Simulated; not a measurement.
# Ba: response to strain

Aim: deform Ba (zz strain of +1 %) and compute stress, forces and field gradients with LAPW, PAW and all-electron datasets made for the crystal.

Computed with an electronic-structure code (DFT PBEsol, scalar-relativistic, unless a step's input says otherwise).

## (1) The structure to begin with

Symmetry: Im-3m, No. 229, cubic system. The conventional cell has a = 5.000 Å, b = 5.000 Å, c = 5.000 Å, α = 90.00°, β = 90.00°, γ = 90.00°. Around Ba (site symmetry m-3m) lie 8 Ba at 4.33 Å.

Coordinates:

```cif
data_structure
_symmetry_space_group_name_H-M 'Im-3m'
_symmetry_Int_Tables_number 229
_cell_length_a 5.0000
_cell_length_b 5.0000
_cell_length_c 5.0000
_cell_angle_alpha 90.000
_cell_angle_beta 90.000
_cell_angle_gamma 90.000
_cell_volume 125.00
loop_
_atom_site_label
_atom_site_type_symbol
_atom_site_symmetry_multiplicity
_atom_site_Wyckoff_symbol
_atom_site_fract_x
_atom_site_fract_y
_atom_site_fract_z
_atom_site_occupancy
Ba1 Ba 2 a 0.00000 0.00000 0.00000 1
```

The file gives the conventional cell by its symmetry; the runs use the cell typed in the input.

## (2) The deformed structure

Space group Im-3m before, I4/mmm after.

## (3) Full-potential LAPW

input.yaml

```yaml
crystal:
  lattice:
    - [-2.5, 2.5, 2.525]
    - [2.5, -2.5, 2.525]
    - [2.5, 2.5, -2.525]
  atoms:
    - { symbol: Ba, position: [0.0, 0.0, 0.0] }
kpoints:
  mp_grid: { grid: [10, 10, 10] }
  band_path:
    path:
      - [0.0, 0.0, 0.0]
      - [0.0, 0.0, 0.5]
      - [0.25, 0.25, 0.25]
      - [0.0, 0.5, 0.0]
      - [0.0, 0.0, 0.0]
      - [0.5, 0.5, -0.5]
      - [0.4950740124, 0.5049259876, -0.4950740124]
      - [-0.4950740124, 0.4950740124, 0.4950740124]
      - [0.0, 0.0, 0.0]
    npoints: 5
scf:
  occupations: { method: fermi_dirac, width: 0.05 }
hamiltonian:
  xc: pbesol
  pseudopotentials: { kind: all_electron, lapw: { basis_error: 0.0005 } }
output:
  forces: true
  stress: true
  eigenvalues: true
```

Launch:

```bash
dft run input.yaml --threads 1 --pin off --max-ram 3072MiB --backend cpu --events-out ev --progress --plain --runs-dir out
```

The program printed, shortened:

```text
LAPW: plane waves up to 4.603 Å⁻¹, error target 5.0e-4 eV per atom; small_component_spin mean_spin; Ba in spheres of 2.172 Å, 20 of its electrons in bands, Dirac shells []
[...]
Pseudopotentials: kind: all_electron
Pseudopotential: Ba, LAPW, valence charge 20, Koelling and Harmon's equation, gaussian nucleus
Functional definition: PBEsol
[...]
Crystal: 1 atoms, lattice volume = 63.125 Å³
Basis set: ecut = 80.70941577778255 eV, 87 PW (Γ), exchange–correlation at level 2
Bands: 14, of which v1, the nominal top of the filled ones, is band 10 counted from 1 (9 counted from 0)
Symmetry: 16 space group operations
Space group: I4/mmm (ITA 139), of the structure as read, at distance tolerance 4.0e-5 Å
k-points: 102 of 1000
[...]
SCF iter   1: F=—  HF=-221285.369486 eV  |F-HF|=—  |Δ(HF+E_count)|=         —  Δρ=1.96e-3  dr2=3.45e-3  ethr=1.71e-5  ⟨swp⟩=6.7  Hψ=11416  notcnv=0
[...]
SCF iter   7: F=-221285.372939 eV  HF=-221285.372939 eV  |F-HF|=2.07e-8  |Δ(HF+E_count)|=   2.96e-7  Δρ=4.61e-6  dr2=2.15e-8  ethr=7.36e-9  ⟨swp⟩=2.0  Hψ=4727  notcnv=0
[...]
NSCF: frozen V_eff on 41 k-points
SCF converged after 7 iterations
Free energy (F): -221285.372939 eV
[...]
E sigma→0 (E₀):  -221285.367303 eV
Entropy (-TS):   -0.011271 eV (-11.271 meV/atom)
Fermi energy:    7.531116 eV
[...]
--- Forces (eV/Å), atoms counted from 1 ---
  atom   1  Ba    -0.00000000     0.00000000     0.00000000
[...]
--- Stress (GPa, compression-positive) ---
       -0.659737      -0.000000       0.000000
       -0.000000      -0.659737      -0.000000
        0.000000      -0.000000      -0.702149
  P = ⅓ Tr σ = -0.6739 GPa (-6.739 kbar)
--- Band table (eV; the first three rows and the last of 102) ---
  k-point 0: bands = ["-77.0909", "-77.0909", "-77.0907", "-77.0858", "-77.0858", "-21.3084", "-6.2359", "-6.2356", "-6.2356", "4.7851", "9.3447", "9.3447", "9.4043", "10.7517"]
[...]
```

Run time: 5.5 s. Hardware: 1 thread of Intel Xeon Platinum 8488C (Sapphire Rapids), shared host; peak memory 0.29 GiB.

Result: pressure -0.67 GPa; no gap.

## (4) Frozen-core PAW

input.yaml

```yaml
crystal:
  lattice:
    - [-2.5, 2.5, 2.525]
    - [2.5, -2.5, 2.525]
    - [2.5, 2.5, -2.525]
  atoms:
    - { symbol: Ba, position: [0.0, 0.0, 0.0] }
kpoints:
  mp_grid: { grid: [10, 10, 10] }
scf:
  occupations: { method: fermi_dirac, width: 0.05 }
hamiltonian:
  xc: pbesol
  pseudopotentials: { kind: paw }
output:
  forces: true
  stress: true
  eigenvalues: true
  efg: { contact_densities: true }
```

Launch:

```bash
dft run input.yaml --threads 1 --pin off --max-ram 3072MiB --backend cpu --events-out ev --progress --plain --runs-dir out
```

The program printed, shortened:

```text
Ba: output.efg is read without spin–orbit coupling, which moves field gradients at and beside such atoms by some per cent and up to a factor of two; PAW files take it under magnetization.noncollinear and magnetization.spin_orbit
[...]
Pseudopotentials: kind: paw
Pseudopotential: Ba, paw, valence charge 10, recommended cutoff 420 eV (normal)
Functional definition: PBEsol
[...]
Crystal: 1 atoms, lattice volume = 63.125 Å³
Basis set: ecut = 420 eV, 1237 PW (Γ), exchange–correlation on 60×60×60 points (8 copies of the dense FFT grid, shifted against one another)
Bands: 9, of which v1, the nominal top of the filled ones, is band 5 counted from 1 (4 counted from 0)
Symmetry: 16 space group operations
Space group: I4/mmm (ITA 139), of the structure as read, at distance tolerance 4.0e-5 Å
k-points: 102 of 1000
[...]
SCF converged after 6 iterations
Free energy (F): -5862.602958 eV
[...]
E sigma→0 (E₀):  -5862.597323 eV
Entropy (-TS):   -0.011270 eV (-11.270 meV/atom)
Fermi energy:    5.693509 eV
[...]
--- Forces (eV/Å), atoms counted from 1 ---
  atom   1  Ba     0.00000000     0.00000000     0.00000000
[...]
--- Stress (GPa, compression-positive) ---
       -0.660294       0.000000       0.000000
        0.000000      -0.660294       0.000000
       -0.000000       0.000000      -0.702690
  P = ⅓ Tr σ = -0.6744 GPa (-6.744 kbar)
--- PAW observables at the nuclei: V_zz in 10²¹ V/m², potentials from the cell's mean, atoms counted from 1 ---
  atom   1  Ba V_zz =    +0.011199   η = 0.0000   by run symmetry: allowed
            electrostatic potential = -9618.662708 V   contact ρ = 2062688.663145 e/Å³
--- Band table (eV; the first three rows and the last of 102) ---
  k-point 0: bands = ["-23.1470", "-8.0738", "-8.0736", "-8.0736", "2.9475", "7.5072", "7.5072", "7.5667", "8.9141"]
[...]
```

Wall time 3.3 s (1 thread of Intel Xeon Platinum 8488C (Sapphire Rapids), shared host); peak memory 0.46 GiB.

Read from it: pressure -0.67 GPa; no gap.

## (5) All-electron PAW on datasets made for the crystal

Changes to input.yaml since step 4:

```diff
@@ -13,3 +13,3 @@
   xc: pbesol
-  pseudopotentials: { kind: paw }
+  pseudopotentials: { kind: all_electron, datasets: crystal }
 output:
```

Launch:

```bash
dft run input.yaml --threads 1 --pin off --max-ram 3072MiB --backend cpu --events-out ev --progress --plain --runs-dir out
```

The program printed, shortened:

```text
[...]
Ba: output.efg is read without spin–orbit coupling, which moves field gradients at and beside such atoms by some per cent and up to a factor of two; PAW files take it under magnetization.noncollinear and magnetization.spin_orbit
[...]
Pseudopotentials: kind: all_electron
Pseudopotential: Ba, paw, valence charge 10, recommended cutoff 220 eV (normal), Koelling and Harmon's equation, gaussian nucleus
Functional definition: PBEsol
[...]
Crystal: 1 atoms, lattice volume = 63.125 Å³
Basis set: ecut = 220 eV, 459 PW (Γ), exchange–correlation on 48×48×48 points (8 copies of the dense FFT grid, shifted against one another)
Bands: 9, of which v1, the nominal top of the filled ones, is band 5 counted from 1 (4 counted from 0)
Symmetry: 16 space group operations
Space group: I4/mmm (ITA 139), of the structure as read, at distance tolerance 4.0e-5 Å
k-points: 102 of 1000
[...]
In the spheres:  the bands' charges fall short by 6.4e-7 e at most (sound up to 1e-3)
Fermi energy:    7.531061 eV
[...]
  The terms above E_closure are by the made datasets' own strengths, without shells solved beside the bands.
--- Forces (eV/Å), atoms counted from 1 ---
  atom   1  Ba    -0.00000000     0.00000000     0.00000000
[...]
--- Stress (GPa, compression-positive) ---
       -0.659986       0.000000      -0.000000
        0.000000      -0.659986      -0.000000
       -0.000000      -0.000000      -0.702382
  P = ⅓ Tr σ = -0.6741 GPa (-6.741 kbar)
--- PAW observables at the nuclei: V_zz in 10²¹ V/m², potentials from the cell's mean, atoms counted from 1 ---
  atom   1  Ba V_zz =    +0.011591   η = 0.0000   by run symmetry: allowed
            electrostatic potential = -9616.370323 V   contact ρ = 2062306.489861 e/Å³
--- Band table (eV; the first three rows and the last of 102) ---
  k-point 0: bands = ["-21.3088", "-6.2363", "-6.2360", "-6.2360", "4.7851", "9.3446", "9.3446", "9.4041"]
[...]
```

It took 5.4 s on 1 thread of Intel Xeon Platinum 8488C (Sapphire Rapids), shared host; peak memory 0.43 GiB.

In short: pressure -0.67 GPa; no gap.

## (6) Stress and forces compared

Stress (GPa, compression positive):

```
          method     xx     yy     zz    yz    xz    xy
            LAPW  -0.66  -0.66  -0.70  0.00  0.00  0.00
             PAW  -0.66  -0.66  -0.70  0.00  0.00  0.00
crystal datasets  -0.66  -0.66  -0.70  0.00  0.00  0.00
```

| method | pressure (GPa) | Vzz Ba (10²¹ V/m²) | SCF cycles, all passes |
| --- | --- | --- | --- |
| LAPW | -0.67 | – | 7 |
| PAW | -0.67 | 0.01 | 6 |
| crystal datasets | -0.67 | 0.01 | 7 |

## (7) What came out

| quantity | value |
| --- | --- |
| pressure | LAPW -0.67, PAW -0.67, crystal datasets -0.67 GPa |
| largest shear or deviatoric stress (LAPW) | 0.03 GPa |

What this shows: The largest part of the stress beyond the pressure is 0.03 GPa in size, in the zz component. No run of the undeformed cell stands beside it, so the pressure holds what the given cell had before the change. PAW: stress within 0.01 GPa of LAPW. Crystal datasets: stress within 0.01 GPa of LAPW. Spin-orbit coupling is left out, though the cell holds Ba; in elements this heavy it can shift bands and gaps by tenths of an eV.
